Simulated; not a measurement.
# Si (Silicon): a point defect seen from the nuclei (Pb on a Si site), part 2 of 3

Aim: the field gradients at and around a point defect: Pb on a Si site in Si (Silicon), cell charge -2. The cell is a supercell built from a structure deposited in the COD (listed for 43.0 GPa). Planned: a single point, then a relaxation, then a check of dr2_threshold with symmetry.

DFT, PBE, plane-wave PAW, default files, scalar-relativistic, as far as a step names no other.

## 3. Ions relaxed

input.yaml, as its differences from that of step 2:

```diff
@@ -67 +67,8 @@
   efg: { contact_densities: true }
+  write_density: true
+  write_potential: true
+  elf: true
+  volumetric_format: npy
+relax:
+  f_tol: 0.03
+  max_steps: 40
```

Command:

```console
$ dft run input.yaml --threads 1 --pin off --max-ram 3072MiB --backend cpu --events-out ev --progress --plain --runs-dir out
```

Log:

```text
Warning: output.stress: scf.convergence.dr2_threshold = 1e-7 eV (the SCF's general default) is looser than the 4.8e-9 eV advised for a printed stress (1e-10 eV for each atom of the cell: 48). What an SCF threshold leaves in a stress goes as its square root, and in the free energy as the threshold itself, and one threshold admits the most on a small cell: of the crystals measured, under no hybrid functional and no lock of the moments, on runs that ended without the residual-converged pass, on stresses that held no estimate of that error, the worst erred by over 100 MPa in a component at 1e-7 eV an atom and by under 5 at 1e-10. Every solve of this run answers to scf.convergence.dr2_threshold, and the tensor of one is reported: a single SCF on the reported geometry and on this run's grids (its basis.xc_grid and basis.ecutrho_ratio typed), with scf.convergence.dr2_threshold at 4.8e-9 eV or tighter, prints it and tightens no other solve. Else set scf.convergence.dr2_threshold to 4.8e-9 eV or tighter. The threshold is an SCF's pass mark: one that does not reach it within its budget of iterations ends unconverged, or closes short of it on a stop that the run arms, and scf.convergence.dr2_threshold's page says what that costs each kind of run
Warning: RAYON_NUM_THREADS=1 ignored (pool sized by the plan → 1); use --threads N
Pb: output.efg is read without spin–orbit coupling, which moves field gradients at and beside such atoms by some per cent and up to a factor of two; PAW files take it under magnetization.noncollinear and magnetization.spin_orbit
Engine: dft, x86_64-unknown-linux-gnu
Pseudopotentials: kind: paw
Pseudopotential: Pb, paw, valence charge 14, recommended cutoff 420 eV (normal), Pb.paw
Pseudopotential: Si, paw, valence charge 4, recommended cutoff 420 eV (normal), Si.paw
Functional definition: PBE
  parameter kappa = 0.804
  parameter beta = 0.06672455060314922
  exchange = pbe_x(kappa = kappa, mu = beta*pi^2/3)
  correlation = pbe_c(beta = beta)
Crystal: 48 atoms, lattice volume = 515.468 Å³
Basis set: ecut = 420 eV, 10095 PW (Γ), exchange–correlation on 100×144×120 points (8 copies of the dense FFT grid, shifted against one another)
Bands: 150, of which v1, the nominal top of the filled ones, is band 102 counted from 1 (101 counted from 0)
Symmetry: 2 space group operations
Space group: Pm (ITA 6), of the structure as read, at distance tolerance 8.0e-5 Å
k-points: 8 of 12 (time reversal used)
Non-local potential: Pb, projectors of the file, l = 0: 2, l = 1: 2, l = 2: 2, l = 3: 2
Non-local potential: Si, projectors of the file, l = 0: 2, l = 1: 2, l = 2: 2
PAW form: soft (Blöchl's): semilocal exchange-correlation on the pseudo side does not see the compensation charge
PAW one-centre angular grid: Pb, 590 points (default); XC on 64 Gauss nodes
PAW one-centre angular grid: Si, 110 points (default); XC on 64 Gauss nodes
Initial density: superposition of atomic densities (neutral atoms scaled as one to the charged cell's electrons: chi_scale 0, normalization atom), corrected by the library's trained network
Initial wavefunctions: pseudopotential atomic-orbital guess
Functional: x = pbe(κ = 0.804, μ = 0.2195149727645171), c = pbe(β = 0.06672455060314922)
SCF iter   1: F=—  HF=-41704.575234 eV  |F-HF|=—  |Δ(HF+E_count)|=         —  Δρ=1.04e-2  dr2=1.71e0  ethr=1.77e-3  ⟨swp⟩=7.6  Hψ=6849  notcnv=0  defer=120
preconditioner: auto → Kerker (q_TF=auto, 2.338 Å⁻¹)  [metal: Δε(μ)=0.006 eV  Ē_g=10.316 eV  σ=0.010 eV  W_gap=0.15  n_scr=108 (ndim 8)  ℏωp=23.4 eV  f_vac=0.000  D(μ)=34.03/eV (n_scr^D=350)]
SCF iter   2: F=—  HF=-41704.366296 eV  |F-HF|=—  |Δ(HF+E_count)|=   2.09e-1  Δρ=5.41e-3  dr2=4.65e-1  ethr=8.36e-4  ⟨swp⟩=2.2  Hψ=2070  notcnv=0  defer=223
SCF iter   3: F=—  HF=-41704.299283 eV  |F-HF|=—  |Δ(HF+E_count)|=   6.70e-2  Δρ=1.18e-3  dr2=5.96e-3  ethr=2.28e-4  ⟨swp⟩=3.0  Hψ=1841  notcnv=0  defer=301
SCF iter   4: F=—  HF=-41704.298300 eV  |F-HF|=—  |Δ(HF+E_count)|=   9.82e-4  Δρ=1.50e-4  dr2=2.14e-4  ethr=2.92e-6  ⟨swp⟩=2.8  Hψ=2010  notcnv=0  defer=304
iter 5 did not close the SCF: its close was put off for the readings that it lacked (scf_convergence_deferred on its scf_iter line)
SCF iter   5: F=-41704.298262 eV  HF=-41704.298262 eV  |F-HF|=2.44e-7  |Δ(HF+E_count)|=   3.83e-5  Δρ=2.58e-5  dr2=2.63e-6  ethr=1.05e-7  ⟨swp⟩=2.0  Hψ=1755  notcnv=0  defer=304
SCF iter   6: F=-41704.298263 eV  HF=-41704.298264 eV  |F-HF|=1.94e-7  |Δ(HF+E_count)|=   1.38e-6  Δρ=7.31e-6  dr2=2.66e-7  ethr=1.29e-9  ⟨swp⟩=8.1  Hψ=7904  notcnv=0
SCF 1 converged in 6 iterations: F = -41704.298263 eV  dr2 = 2.66e-7
relax step   1: F+E_penalty+E_count = -41704.29826337 eV  Δ(F+E_penalty+E_count) = +0.000e0 eV  max|allowed force component| = 2.972e0 eV/Å  Δτ_max = 0.0000 Å  (6 SCF iters, dr2 threshold 2.25e-5 eV, accepted)
[... from here on, the SCF cycles and remarks between the steps are left out ...]
relax step   2: F+E_penalty+E_count = -41705.96875233 eV  Δ(F+E_penalty+E_count) = -1.670e0 eV  max|allowed force component| = 1.060e0 eV/Å  Δτ_max = 0.0814 Å  (5 SCF iters, dr2 threshold 1.00e-4 eV, accepted)
relax step   3: F+E_penalty+E_count = -41706.35660004 eV  Δ(F+E_penalty+E_count) = -3.878e-1 eV  max|allowed force component| = 2.607e-1 eV/Å  Δτ_max = 0.0637 Å  (4 SCF iters, dr2 threshold 7.02e-5 eV, accepted)
relax step   4: F+E_penalty+E_count = -41706.35527662 eV  Δ(F+E_penalty+E_count) = +1.323e-3 eV  max|allowed force component| = 2.765e-1 eV/Å  Δτ_max = 0.0952 Å  (5 SCF iters, dr2 threshold 4.25e-6 eV, rejected (line search))
relax step   5: F+E_penalty+E_count = -41706.41236927 eV  Δ(F+E_penalty+E_count) = -5.577e-2 eV  max|allowed force component| = 6.021e-2 eV/Å  Δτ_max = 0.0463 Å  (5 SCF iters, accepted)
relax step   6: F+E_penalty+E_count = -41706.41572109 eV  Δ(F+E_penalty+E_count) = -3.352e-3 eV  max|allowed force component| = 4.198e-2 eV/Å  Δτ_max = 0.0114 Å  (5 SCF iters, accepted)
relax step   7: F+E_penalty+E_count = -41706.41807654 eV  Δ(F+E_penalty+E_count) = -2.355e-3 eV  max|allowed force component| = 3.907e-2 eV/Å  Δτ_max = 0.0155 Å  (6 SCF iters, accepted)
relax step   8: F+E_penalty+E_count = -41706.41882230 eV  Δ(F+E_penalty+E_count) = -7.458e-4 eV  max|allowed force component| = 1.438e-2 eV/Å  Δτ_max = 0.0080 Å  (6 SCF iters, accepted)
NSCF: frozen V_eff on 8 k-points
the band table was solved once a step of the walk had ended and its energy, with any forces and stress, was formed, with the checks that follow a solve (6334 applications of the Hamiltonian). They found nothing against the state; the energy, forces and stress were not computed again (output.eigenvalues in the input reference)
SCF converged after 6 iterations
Free energy (F): -41706.418822 eV
Harris-Foulkes:  -41706.418822 eV  (|F-HF|=1.63e-8)
Internal energy: -41706.414705 eV  (E = F + TS)
E sigma→0 (E₀):  -41706.416763 eV
Entropy (-TS):   -0.004118 eV (-0.086 meV/atom)
Fermi energy:    15.962239 eV
--- Per-component energies (eV) ---
[... 15 lines left out ...]
--- Forces (eV/Å), atoms counted from 1 ---
  atom   1  Pb    -0.01437693    -0.00889434     0.00000000
  atom   2  Si    -0.00127100     0.00075053     0.00000000
  atom   3  Si     0.00362485     0.00024201     0.00000000
  atom   4  Si     0.00907902     0.00506856     0.00000000
  atom   5  Si     0.00331677    -0.00243359     0.00000000
  atom   6  Si    -0.00141768    -0.00447963     0.00000000
[... 42 lines left out ...]
  max |Σ_I F_I| component: 3.05e-5 eV/Å
--- Stress (GPa, compression-positive) ---
       58.017724      -0.182909       0.000000
       -0.182909      56.914017       0.000000
        0.000000       0.000000      45.740826
  P = ⅓ Tr σ = 53.5575 GPa (535.575 kbar)
--- PAW observables at the nuclei: V_zz in 10²¹ V/m², potentials from the cell's mean, atoms counted from 1 ---
  atom   1  Pb V_zz =    +9.117783   η = 0.9587   by run symmetry: allowed
            electrostatic potential = -17484.766410 V   contact ρ = 16532113.273999 e/Å³
  atom   2  Si V_zz =    -0.872216   η = 0.5544   by run symmetry: allowed
            electrostatic potential = -1368.604239 V   contact ρ = 12813.237297 e/Å³
  atom   3  Si V_zz =    -0.765532   η = 0.0626   by run symmetry: allowed
            electrostatic potential = -1368.709317 V   contact ρ = 12814.332525 e/Å³
  atom   4  Si V_zz =    -0.413690   η = 0.0568   by run symmetry: allowed
            electrostatic potential = -1368.543316 V   contact ρ = 12813.406544 e/Å³
  atom   5  Si V_zz =    -2.034567   η = 0.1749   by run symmetry: allowed
            electrostatic potential = -1368.607519 V   contact ρ = 12812.743070 e/Å³
  atom   6  Si V_zz =    -0.516409   η = 0.6344   by run symmetry: allowed
            electrostatic potential = -1368.475335 V   contact ρ = 12813.501765 e/Å³
  atom   7  Si V_zz =    +0.681776   η = 0.3283   by run symmetry: allowed
            electrostatic potential = -1368.694766 V   contact ρ = 12814.345442 e/Å³
  atom   8  Si V_zz =    -0.338262   η = 0.8271   by run symmetry: allowed
            electrostatic potential = -1368.547954 V   contact ρ = 12813.549175 e/Å³
  atom   9  Si V_zz =    -0.665344   η = 0.9036   by run symmetry: allowed
            electrostatic potential = -1368.582738 V   contact ρ = 12814.494268 e/Å³
  atom  10  Si V_zz =    +0.158936   η = 0.9530   by run symmetry: allowed
            electrostatic potential = -1368.573661 V   contact ρ = 12813.271337 e/Å³
  atom  11  Si V_zz =    +0.606773   η = 0.4989   by run symmetry: allowed
            electrostatic potential = -1368.578228 V   contact ρ = 12814.413669 e/Å³
  atom  12  Si V_zz =    -0.271958   η = 0.0619   by run symmetry: allowed
            electrostatic potential = -1368.589934 V   contact ρ = 12813.222261 e/Å³
  atom  13  Si V_zz =    -1.268404   η = 0.2759   by run symmetry: allowed
            electrostatic potential = -1368.543967 V   contact ρ = 12813.029293 e/Å³
  atom  14  Si V_zz =    +0.434732   η = 0.8520   by run symmetry: allowed
            electrostatic potential = -1368.545093 V   contact ρ = 12813.602415 e/Å³
  atom  15  Si V_zz =    +0.760089   η = 0.7203   by run symmetry: allowed
            electrostatic potential = -1368.559792 V   contact ρ = 12813.195810 e/Å³
  atom  16  Si V_zz =    +0.406494   η = 0.6316   by run symmetry: allowed
            electrostatic potential = -1368.565225 V   contact ρ = 12813.617808 e/Å³
  atom  17  Si V_zz =    -0.541924   η = 0.3415   by run symmetry: allowed
            electrostatic potential = -1368.686165 V   contact ρ = 12814.351615 e/Å³
  atom  18  Si V_zz =    -0.109620   η = 0.9978   by run symmetry: allowed
            electrostatic potential = -1368.552269 V   contact ρ = 12813.176915 e/Å³
  atom  19  Si V_zz =    -0.642065   η = 0.6083   by run symmetry: allowed
            electrostatic potential = -1368.588591 V   contact ρ = 12813.423906 e/Å³
  atom  20  Si V_zz =    +0.876556   η = 0.4162   by run symmetry: allowed
            electrostatic potential = -1368.484024 V   contact ρ = 12813.763550 e/Å³
  atom  21  Si V_zz =    -0.996918   η = 0.0746   by run symmetry: allowed
            electrostatic potential = -1368.524774 V   contact ρ = 12813.099038 e/Å³
  atom  22  Si V_zz =    +0.874431   η = 0.3553   by run symmetry: allowed
            electrostatic potential = -1368.449122 V   contact ρ = 12813.716401 e/Å³
  atom  23  Si V_zz =    -0.645864   η = 0.1073   by run symmetry: allowed
            electrostatic potential = -1368.699010 V   contact ρ = 12814.428984 e/Å³
  atom  24  Si V_zz =    -0.530924   η = 0.6465   by run symmetry: allowed
            electrostatic potential = -1368.612394 V   contact ρ = 12813.242728 e/Å³
  atom  25  Si V_zz =    +0.290381   η = 0.6887   by run symmetry: allowed
            electrostatic potential = -1368.655191 V   contact ρ = 12814.257236 e/Å³
  atom  26  Si V_zz =    +0.290381   η = 0.6887   by run symmetry: allowed
            electrostatic potential = -1368.655191 V   contact ρ = 12814.257236 e/Å³
  atom  27  Si V_zz =    -0.333862   η = 0.2601   by run symmetry: allowed
            electrostatic potential = -1368.675471 V   contact ρ = 12814.408186 e/Å³
  atom  28  Si V_zz =    -0.333862   η = 0.2601   by run symmetry: allowed
            electrostatic potential = -1368.675471 V   contact ρ = 12814.408186 e/Å³
  atom  29  Si V_zz =    -0.718325   η = 0.5516   by run symmetry: allowed
            electrostatic potential = -1368.509058 V   contact ρ = 12813.469631 e/Å³
  atom  30  Si V_zz =    -0.718325   η = 0.5516   by run symmetry: allowed
            electrostatic potential = -1368.509058 V   contact ρ = 12813.469631 e/Å³
  atom  31  Si V_zz =    -0.627776   η = 0.9396   by run symmetry: allowed
            electrostatic potential = -1368.532242 V   contact ρ = 12813.456326 e/Å³
  atom  32  Si V_zz =    -0.627776   η = 0.9396   by run symmetry: allowed
            electrostatic potential = -1368.532242 V   contact ρ = 12813.456326 e/Å³
  atom  33  Si V_zz =    +0.716031   η = 0.8233   by run symmetry: allowed
            electrostatic potential = -1368.534630 V   contact ρ = 12813.624334 e/Å³
  atom  34  Si V_zz =    +0.716031   η = 0.8233   by run symmetry: allowed
            electrostatic potential = -1368.534630 V   contact ρ = 12813.624334 e/Å³
  atom  35  Si V_zz =    +0.523051   η = 0.6225   by run symmetry: allowed
            electrostatic potential = -1368.526178 V   contact ρ = 12813.721873 e/Å³
  atom  36  Si V_zz =    +0.523051   η = 0.6225   by run symmetry: allowed
            electrostatic potential = -1368.526178 V   contact ρ = 12813.721873 e/Å³
  atom  37  Si V_zz =    -0.422395   η = 0.7856   by run symmetry: allowed
            electrostatic potential = -1368.492438 V   contact ρ = 12813.549718 e/Å³
  atom  38  Si V_zz =    -0.422395   η = 0.7856   by run symmetry: allowed
            electrostatic potential = -1368.492438 V   contact ρ = 12813.549718 e/Å³
  atom  39  Si V_zz =    +0.646103   η = 0.7911   by run symmetry: allowed
            electrostatic potential = -1368.468295 V   contact ρ = 12813.497408 e/Å³
  atom  40  Si V_zz =    +0.646103   η = 0.7911   by run symmetry: allowed
            electrostatic potential = -1368.468295 V   contact ρ = 12813.497408 e/Å³
  atom  41  Si V_zz =    +0.342056   η = 0.9533   by run symmetry: allowed
            electrostatic potential = -1368.732911 V   contact ρ = 12814.382555 e/Å³
  atom  42  Si V_zz =    +0.342056   η = 0.9533   by run symmetry: allowed
            electrostatic potential = -1368.732911 V   contact ρ = 12814.382555 e/Å³
  atom  43  Si V_zz =    -0.628762   η = 0.5343   by run symmetry: allowed
            electrostatic potential = -1368.530247 V   contact ρ = 12813.776583 e/Å³
  atom  44  Si V_zz =    -0.628762   η = 0.5343   by run symmetry: allowed
            electrostatic potential = -1368.530247 V   contact ρ = 12813.776583 e/Å³
  atom  45  Si V_zz =    +0.370214   η = 0.3164   by run symmetry: allowed
            electrostatic potential = -1368.525767 V   contact ρ = 12813.677943 e/Å³
  atom  46  Si V_zz =    +0.370214   η = 0.3164   by run symmetry: allowed
            electrostatic potential = -1368.525767 V   contact ρ = 12813.677943 e/Å³
  atom  47  Si V_zz =    -0.599847   η = 0.2353   by run symmetry: allowed
            electrostatic potential = -1368.506771 V   contact ρ = 12813.585192 e/Å³
  atom  48  Si V_zz =    -0.599847   η = 0.2353   by run symmetry: allowed
            electrostatic potential = -1368.506771 V   contact ρ = 12813.585192 e/Å³
--- Band table (eV; the first three rows and the last of 8) ---
[... 4 lines left out ...]
--- Relaxed structure (8 steps of the walk, 7 accepted, 0 SCFs on fresh bases) ---
  F+E_penalty+E_count = -41706.41882230 eV   max|allowed force component| = 1.438e-2 eV/Å
  atoms:
[... 48 lines left out ...]
--- Löwdin populations: 48 sites ---
  site symbol       q [e]
[... 48 lines left out ...]
  spilling = 0.034558 (of n_electrons = 204.000000)
```

Run time: 4.5 min. Hardware: 1 thread of Intel Xeon Platinum 8488C (Sapphire Rapids), shared host; peak memory 1.3 GiB.

The steps of the relaxation:

```tsv
step	energy change (eV)	largest force component (eV/Å)
1	0.0000	2.972
2	-1.6705	1.060
3	-2.0583	0.261
4 (rejected)	-2.0570	0.277
5	-2.1141	0.060
6	-2.1175	0.042
7	-2.1198	0.039
8	-2.1206	0.014
```

Largest displacement: 0.187 Å (atom 23, Si); mean 0.071 Å.

At the end: no gap over 0.1 eV on the mesh, largest force 0.017 eV/Å, pressure 53.6 GPa.

Against step 2 (V_zz in 10²¹ V/m²; 12 of 36 rows, with the four largest changes of size):

```tsv
site	atoms	V_zz, PBE	V_zz, PBE relaxed	η, PBE	η, PBE relaxed
Pb	1	8.79	9.12	0.41	0.96
Si11	11	-0.67	0.61	0.06	0.50
Si23	23	-0.63	-0.65	0.00	0.11
Si3	3	-0.59	-0.77	0.05	0.06
Si7	7	-0.60	0.68	0.25	0.33
Si9	9	-0.92	-0.67	0.24	0.90
Si17	17	-1.00	-0.54	0.42	0.34
Si27	27, 28	0.92	-0.33	0.38	0.26
Si41	41, 42	0.82	0.34	0.54	0.95
Si25	25, 26	0.90	0.29	0.41	0.69
Si13	13	0.59	-1.27	0.73	0.28
Si5	5	-0.56	-2.03	1.00	0.17
```

The printed gradients, by site: 11 of 36, those nearest the defect, the farthest of each element and the two largest gradients.

```tsv
site	atoms	distance from the defect (Å)	V_zz (10²¹ V/m²)	η	C_Q (MHz)
Pb	1	0.00	9.12	0.96	–
Si17	17	2.53	-0.54	0.34	–
Si9	9	2.54	-0.67	0.90	–
Si23	23	2.57	-0.65	0.11	–
Si3	3	2.57	-0.77	0.06	–
Si7	7	2.58	0.68	0.33	–
Si11	11	2.60	0.61	0.50	–
Si41	41, 42	2.62	0.34	0.95	–
Si27	27, 28	2.66	-0.33	0.26	–
Si5	5	4.88	-2.03	0.17	–
Si6	6	6.40	-0.52	0.63	–
```

Direction of the V_zz axis (Cartesian unit vector):

```tsv
site	atom	x	y	z
Si2	2	0.00	0.00	1.00
Si3	3	0.79	-0.61	0.00
Si4	4	-0.31	0.95	0.00
Si5	5	-0.52	0.85	0.00
Si6	6	-0.36	0.93	0.00
Si7	7	0.00	0.00	1.00
Si8	8	0.06	1.00	0.00
```

The sizes of the gradients above 0.15 moved by 33 % in the median, over a factor of two at the site that moves most (small gradients counted from 0.15; Si5, -0.56 to -2.03), with a change of sign at Si11, Si7, Si27 and others.

Density in a lattice plane of the grid's cell (edges 7.33 and 9.78 Å, at 0.125 of the third edge), which holds Pb and Si.

Ten even steps from '0' (0.07 e/Å³) to '9' (8.45 e/Å³):
```
000000000000000000
000000000000000000
000000000000000000
000000000000000000
000000000000000000
000000000000000000
000000000000000000
000000000000000000
000000000000000000
000000000000000000
000000000000000000
000000000000000000
000000000000000000
000000000000000000
001210000000000000
148610000000000000
289300000000000000
242000000000000000
000000000000000000
000000000000000000
```
Columns run along the first of these edges and rows up along the second, over one cell in 18 and 20 even steps from the bottom left corner. Atoms in the plane (fractional): Pb at (0.10, 0.16), Si at (0.10, 0.43), Si at (0.10, 0.67), Si at (0.11, 0.91), Si at (0.44, 0.16), Si at (0.45, 0.43), Si at (0.43, 0.66), Si at (0.44, 0.91), Si at (0.75, 0.17), Si at (0.77, 0.42), Si at (0.77, 0.67), Si at (0.75, 0.90).

ELF in the same plane.

Ten even steps from '0' (0.01) to '9' (0.74):
```
774379953389964586
736388634488544576
644777646777436756
999877898779998768
998688897799898689
953378853388853379
624488534477624488
657867656767756767
999878999879998778
996589897579997688
934388853369953389
524687734488634588
778746877766657766
775445787667898767
544344688678997687
420044763379943485
300246734499534774
313446755777557744
444568998778898654
568789888788898886
```
Columns run along the first of these edges and rows up along the second, over one cell in 18 and 20 even steps from the bottom left corner. Atoms in the plane (fractional): Pb at (0.10, 0.16), Si at (0.10, 0.43), Si at (0.10, 0.67), Si at (0.11, 0.91), Si at (0.44, 0.16), Si at (0.45, 0.43), Si at (0.43, 0.66), Si at (0.44, 0.91), Si at (0.75, 0.17), Si at (0.77, 0.42), Si at (0.77, 0.67), Si at (0.75, 0.90).

Both are smooth fields of the valence electrons: close to the nuclei they are not physical.

The highest ELF values outside the cores: 0.75 on the Si–Si line, 1.0 Å from Si; 0.71 beside Si, off the lines to its neighbours, 0.9 Å from Si; 0.67 on the Si–Pb line, 0.9 Å from Si.

(Continued in part 3 of 3.)
